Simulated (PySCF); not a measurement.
# H2 (hydrogen): levels of theory compared

We compute a comparison of 5 runs (HF/def2-SVP, B3LYP/6-31G*, PBE0/def2-SVP, B3LYP/cc-pVTZ, MP2/6-31+G*) of H2 (hydrogen). The job is set up through a Python script.

The calculation is run with PySCF 2.14.0.

**Experimental background.**

H₂ is two protons held by a single σ bond made of one electron pair, and its light nuclei make zero-point motion and isotopic mass matter in almost every measured energy. Coulomb explosion imaging of a supersonic jet gives an equilibrium distance of 1.34 a.u., from a Morse fit to the measured potential [9]. This is unusually short against the accepted value of about 1.4 a.u. and is a poor test of a calculated bond length.

The strength of the bond has been measured very precisely in D₂. Laser spectroscopy of a supersonic beam gives an adiabatic ionization energy of 124745.39374 ± 0.00003 cm⁻¹ between rovibrational ground levels, and a thermochemical cycle then gives D₀ = 36748.36228 ± 0.00003 cm⁻¹ for the centroid of the N = 0 level [5]. The static well depth of D₂ is greater than D₀ by the zero-point energy, roughly 0.19 eV. The static adiabatic ionization energy lies above the measured one by roughly 0.09 eV, because the ion is more weakly bound and has less zero-point energy.

Rotation of H₂ appears in the Raman spectrum of para-enriched gas at about 3 bar and room temperature, with lines at 355 (J = 0→2), 586 (1→3), 812 (2→4) and 1032 cm⁻¹ (3→5) [6]. High in the ground-state well, the v = 11 levels of H₂ with J = 1, 3, 4 and 5 lie at 32937.7554 ± 0.0016, 33186.4791 ± 0.0016, 33380.1025 ± 0.0033 and 33615.5371 ± 0.0018 cm⁻¹ above v = 0, J = 0; they were extracted from two-photon EF–X transitions using known EF level energies [7]. They test the anharmonic part of the potential, not a harmonic frequency.

Electronic excitation weakens the bond. In VUV absorption of D₂, the B state has its v = 0 and v = 1 levels (J = 0) at 90633.47 and 91575.79 cm⁻¹ above the ground level, each ± 0.03 cm⁻¹ [4], a much smaller vibrational spacing than in the ground state. The C ¹Πᵤ⁻ level with v = 0, J = 1 lies at 99424.672 ± 0.006 cm⁻¹, an earlier laser value quoted in [4]. The Q(1) line of the D–X (0,0) band of D₂ is at 113162.66 ± 0.06 cm⁻¹ [8].

Electron energy loss shows broader envelopes. Fits averaged over beam energies of 14–25 keV put the main excitation peak at 12.67 ± 0.02 eV in H₂ and 12.80 ± 0.04 eV in D₂, for gas at about 30 K [2]. A fit with three excitation peaks at 18.6 keV, on gas with 96 % D₂, gives 11.793 ± 0.020, 12.730 ± 0.005 and 14.875 ± 0.011 eV [3]. The two D₂ values near 12.8 eV are not the same quantity: the first is the only excitation peak in its fit, the second is one of three.

The closed shell interacts only weakly with rare gases. At room temperature, the second virial coefficient of the deuteron shielding of dilute D₂, after subtraction of an estimated bulk susceptibility term, is −0.55 ± 0.20 in He, 0.27 ± 0.09 in Ne and −3.78 ± 0.62 ppm mL/mol in Ar [1]. The Ne value is a small difference of two large terms and is opposite in sign to the calculated −0.38 ppm mL/mol, so its sign is not secure.

Sources

[1] "Weak intermolecular interactions in gas-phase NMR" (2011, arXiv:1107.5261)
[2] "Electron scattering on hydrogen and deuterium molecules at 14-25 keV by the "Troitsk nu-mass" experiment" (2016, arXiv:1603.04243)
[3] "Precision measurement of the electron energy-loss function in tritium and deuterium gas for the KATRIN experiment" (2021, arXiv:2105.06930)
[4] "VUV Fourier-transform absorption study of the Lyman and Werner bands in D2" (2012, arXiv:1204.3024)
[5] "Improved Ionization and Dissociation Energies of the Deuterium Molecule" (2022, arXiv:2202.00532)
[6] "Reconversion of Parahydrogen Gas in Surfactant-Coated Glass NMR Tubes" (2023, doi:10.3390/molecules28052329)
[7] "Precision measurements and test of molecular theory in highly excited vibrational states of H2 (v = 11)" (2016, doi:10.1007/s00340-016-6570-1)
[8] "VUV Spectroscopic Study of the D^1\Pi State of Molecular Deuterium" (2013, arXiv:1301.0415)
[9] "Determination of the He-He, Ne-Ne, Ar-Ar, and H$_{2}$ interaction potential by wave function imaging" (2018, arXiv:1802.02787)

The runs below aren't set against these values.

## 1. The molecule

H2: 2 atoms, total charge 0, spin state singlet. As SMILES, `[H][H]`. The shape is that of a PBE0-D4/def2-TZVP optimisation.

Bond lengths: H1–H2 0.746 Å.

## 2. Energy and forces at HF/def2-SVP (run 1)

Contents of calc.py:

```python
from pyscf import gto, scf

mol = gto.M(
    atom='''
H    0.319300  -0.099200   0.165500
H   -0.319300   0.099200  -0.165500
''',
    charge=0,
    verbose=4,
    max_memory=1860,
    basis='def2-svp',
    spin=0,
)

calc0 = scf.RHF(mol)
calc0.conv_tol = 1e-10
calc0.kernel()
if not calc0.converged:
    calc0 = calc0.newton().run(calc0.mo_coeff, calc0.mo_occ)

energy = calc0.e_tot
print('E(%s) = %.9f' % ('HF', energy))
grad = calc0.nuc_grad_method().kernel()
calc0.analyze()
```

On the command line:

```console
$ OMP_NUM_THREADS=1 python calc.py
```

Output:

```text
PySCF version 2.14.0

[INPUT] num. atoms = 2
[INPUT] num. electrons = 2
[INPUT] charge = 0
[INPUT] spin (= nelec alpha-beta = 2S) = 0
[INPUT] symmetry False subgroup None
[INPUT] Mole.unit = angstrom
[INPUT] Symbol           X                Y                Z      unit          X                Y                Z       unit  Magmom
[INPUT]  1 H      0.319300000000  -0.099200000000   0.165500000000 AA    0.603389551574  -0.187460831557   0.312749673616 Bohr   0.0
[INPUT]  2 H     -0.319300000000   0.099200000000  -0.165500000000 AA   -0.603389551574   0.187460831557  -0.312749673616 Bohr   0.0

nuclear repulsion = 0.709214241353574
number of shells = 6
number of NR pGTOs = 14
number of NR cGTOs = 10
basis = def2-svp
ecp = {}

[... 40 lines left out ...]
Total Energy =                          -1.128928126600691
[... 2 lines left out ...]
Two-electron Energy =                    0.656958658551087
[... 4 lines left out ...]
MO #1   energy= -0.590591854597286 occ= 2
[... 2 lines left out ...]
MO #4   energy= 0.957240392673864  occ= 0
[... 2 lines left out ...]
MO #7   energy= 2.09142053146264   occ= 0
[... 2 lines left out ...]
MO #10  energy= 3.75942300942736   occ= 0
[... 15 lines left out ...]
Dipole moment(X, Y, Z, Debye): -0.00000,  0.00000, -0.00000
```

Run time: 2.1 s. Hardware: 1 thread of Intel Xeon at 2.50GHz (Skylake/Cascade Lake), shared host; peak memory 0.12 GiB.

## 3. Energy and gradient at B3LYP/6-31G(d) (spherical functions) (run 2)

Contents of run.py:

```python
import pyscf.grad
from pyscf import gto, dft

mol = gto.M(
    atom='H 0.319300 -0.099200 0.165500; H -0.319300 0.099200 -0.165500',
    max_memory=1860,
    charge=0,
    verbose=4,
    basis='6-31g*',
    spin=0,
)

myscf = dft.RKS(mol, xc='b3lyp')
myscf.conv_tol = 1e-10
myscf.grids.level = 5
myscf.kernel()
if not myscf.converged:
    myscf = myscf.newton().run(myscf.mo_coeff, myscf.mo_occ)

e_tot = myscf.e_tot
print('Final energy', e_tot)
grad = myscf.Gradients().kernel()
dip = myscf.dip_moment()
pop, q = myscf.mulliken_pop()
```

On the command line:

```console
$ OMP_NUM_THREADS=1 python run.py
```

Output:

```text
PySCF version 2.14.0

[INPUT] num. atoms = 2
[INPUT] num. electrons = 2
[INPUT] charge = 0
[INPUT] spin (= nelec alpha-beta = 2S) = 0
[INPUT] symmetry False subgroup None
[INPUT] Mole.unit = angstrom
[INPUT] Symbol           X                Y                Z      unit          X                Y                Z       unit  Magmom
[INPUT]  1 H      0.319300000000  -0.099200000000   0.165500000000 AA    0.603389551574  -0.187460831557   0.312749673616 Bohr   0.0
[INPUT]  2 H     -0.319300000000   0.099200000000  -0.165500000000 AA   -0.603389551574   0.187460831557  -0.312749673616 Bohr   0.0

nuclear repulsion = 0.709214241353574
number of shells = 4
number of NR pGTOs = 8
number of NR cGTOs = 4
basis = 6-31g*
ecp = {}

[... 41 lines left out ...]
converged SCF energy = -1.17547485197149
Final energy -1.1754748519714937
[... 1 line left out ...]
******** <class 'pyscf.grad.rks.Gradients'> for <class 'pyscf.dft.rks.RKS'> ********
unit = Eh/Bohr
grid_response = False
--------------- RKS gradients ---------------
         x                y                z
0 H     0.0020312058    -0.0006310535     0.0010528179
1 H    -0.0020312058     0.0006310535    -0.0010528179
----------------------------------------------
Dipole moment(X, Y, Z, Debye):  0.00000, -0.00000,  0.00000
 ** Mulliken pop  **
pop of  0 H 1s            0.52724
pop of  0 H 2s            0.47276
pop of  1 H 1s            0.52724
pop of  1 H 2s            0.47276
 ** Mulliken atomic charges  **
charge of    0H =      0.00000
charge of    1H =     -0.00000
```

It took 3.6 s on 1 thread of Intel Xeon at 2.50GHz (Skylake/Cascade Lake), shared host; peak memory 0.15 GiB.

Run 3 isn't shown in full; the table further down has it.

## 4. Energy and forces at B3LYP/cc-pVTZ (run 4)

Contents of input.py:

```python
import pyscf.grad
from pyscf import gto, dft

mol = gto.Mole()
mol.atom = [
    ('H', (0.319300, -0.099200, 0.165500)),
    ('H', (-0.319300, 0.099200, -0.165500)),
]
mol.max_memory = 1860
mol.verbose = 3
mol.spin = 0
mol.basis = 'cc-pvtz'
mol.build()

mf = dft.RKS(mol, xc='b3lyp')
mf.conv_tol = 1e-10
mf.grids.level = 5
mf.kernel()
if not mf.converged:
    mf = mf.newton().run(mf.mo_coeff, mf.mo_occ)

e_final = mf.e_tot
print('Final energy', e_final)
grad = mf.Gradients().kernel()
dip = mf.dip_moment()
pop, q = mf.mulliken_pop()
```

On the command line:

```console
$ OMP_NUM_THREADS=1 python input.py
```

Output:

```text
converged SCF energy = -1.17999186078955
Final energy -1.1799918607895523
--------------- RKS gradients ---------------
         x                y                z
0 H     0.0019311989    -0.0005999866     0.0010009790
1 H    -0.0019311989     0.0005999866    -0.0010009790
----------------------------------------------
Dipole moment(X, Y, Z, Debye): -0.00000,  0.00000, -0.00000
 ** Mulliken pop  **
pop of  0 H 1s            0.26309
pop of  0 H 2s            0.49294
pop of  0 H 3s            0.23274
pop of  0 H 2px           0.00306
pop of  0 H 2py           0.00030
pop of  0 H 2pz           0.00082
pop of  0 H 3px           0.00509
pop of  0 H 3py           0.00049
pop of  0 H 3pz           0.00137
pop of  0 H 3dxy          0.00001
pop of  0 H 3dyz          0.00000
pop of  0 H 3dz^2         0.00000
pop of  0 H 3dxz          0.00004
pop of  0 H 3dx2-y2       0.00003
pop of  1 H 1s            0.26309
pop of  1 H 2s            0.49294
pop of  1 H 3s            0.23274
pop of  1 H 2px           0.00306
pop of  1 H 2py           0.00030
pop of  1 H 2pz           0.00082
pop of  1 H 3px           0.00509
pop of  1 H 3py           0.00049
pop of  1 H 3pz           0.00137
pop of  1 H 3dxy          0.00001
pop of  1 H 3dyz          0.00000
pop of  1 H 3dz^2         0.00000
pop of  1 H 3dxz          0.00004
pop of  1 H 3dx2-y2       0.00003
 ** Mulliken atomic charges  **
charge of    0H =     -0.00000
charge of    1H =      0.00000
```

Wall time 3.9 s (1 thread of Intel Xeon at 2.50GHz (Skylake/Cascade Lake), shared host); peak memory 0.27 GiB.

## 5. Energy and forces at MP2/6-31+G(d) (spherical functions) (run 5)

Contents of start.xyz:

```xyz
2

H      0.319300    -0.099200     0.165500
H     -0.319300     0.099200    -0.165500
```

Contents of run.py:

```python
from pyscf import gto, scf, mp

mol = gto.Mole()
mol.atom = 'start.xyz'
mol.max_memory = 1860
mol.basis = '6-31+g*'
mol.spin = 0
mol.charge = 0
mol.verbose = 3
mol.build()

mf = scf.RHF(mol)
mf.conv_tol = 1e-10
mf.kernel()
if not mf.converged:
    mf = mf.newton().run(mf.mo_coeff, mf.mo_occ)

pt = mp.MP2(mf).run()
etot = pt.e_tot
print('E = %.10f Eh' % etot)
grad = pt.nuc_grad_method().kernel()
dip = mf.dip_moment()
pop, q = mf.mulliken_pop()
```

On the command line:

```console
$ OMP_NUM_THREADS=1 python run.py
```

Output:

```text
converged SCF energy = -1.1266418340946
E(RMP2) = -1.14408976180007  E_corr = -0.0174479277054645
E(SCS-RMP2) = -1.14757934734116  E_corr = -0.0209375132465574
E = -1.1440897618 Eh
--------------- RMP2 gradients ---------------
         x                y                z
0 H     0.0053154738    -0.0016514093     0.0027551235
1 H    -0.0053154738     0.0016514093    -0.0027551235
----------------------------------------------
Dipole moment(X, Y, Z, Debye):  0.00000, -0.00000,  0.00000
 ** Mulliken pop  **
pop of  0 H 1s            0.51566
pop of  0 H 2s            0.48434
pop of  1 H 1s            0.51566
pop of  1 H 2s            0.48434
 ** Mulliken atomic charges  **
charge of    0H =      0.00000
charge of    1H =     -0.00000
```

It took 2.3 s on 1 thread of Intel Xeon at 2.50GHz (Skylake/Cascade Lake), shared host; peak memory 0.12 GiB.

## 6. Overview of the runs

```
run                               level  integration grid  frozen core orbitals  energy (Eh)  dipole moment (D) of the reference  HOMO energy (eV)  LUMO energy (eV)  wall time
  1                         HF/def2-SVP                 –                     –    -1.128928                                0.00            -16.07              5.34      2.1 s
  2  B3LYP/6-31G* (spherical functions)                 5                     –    -1.175475                                0.00            -11.79              2.70      3.6 s
  3                       PBE0/def2-SVP                 5                     –    -1.163616                                0.00            -11.88              2.42      3.3 s
  4                       B3LYP/cc-pVTZ                 5                     –    -1.179992                                0.00            -11.79              1.56      3.9 s
  5   MP2/6-31+G* (spherical functions)                 –                     0    -1.144090                                0.00            -16.16              6.44      2.3 s
```

## 7. Results

| quantity | value |
| --- | --- |
| run 5: total energy | -1.14409 Eh |
| run 5: dipole moment (Hartree–Fock density) | 0.00 D |
| run 5: HOMO energy (Hartree–Fock orbitals) | -16.16 eV |
| run 5: LUMO energy (Hartree–Fock orbitals) | 6.44 eV |
| run 5: HOMO–LUMO gap (Hartree–Fock orbitals) | 22.61 eV |
| run 5: correlation energy | -17.4 mEh |
| run 5: largest force on an atom | 0.319 eV/Å |

**Reading.** Over runs 1, 2, 3, 4 the HOMO–LUMO gap runs from 13.36 eV (B3LYP/cc-pVTZ) to 21.41 eV (HF/def2-SVP). The two ends differ in method and basis. Totals of different functionals can't be ranked against each other. All runs together took 15 s, the longest 3.9 s.
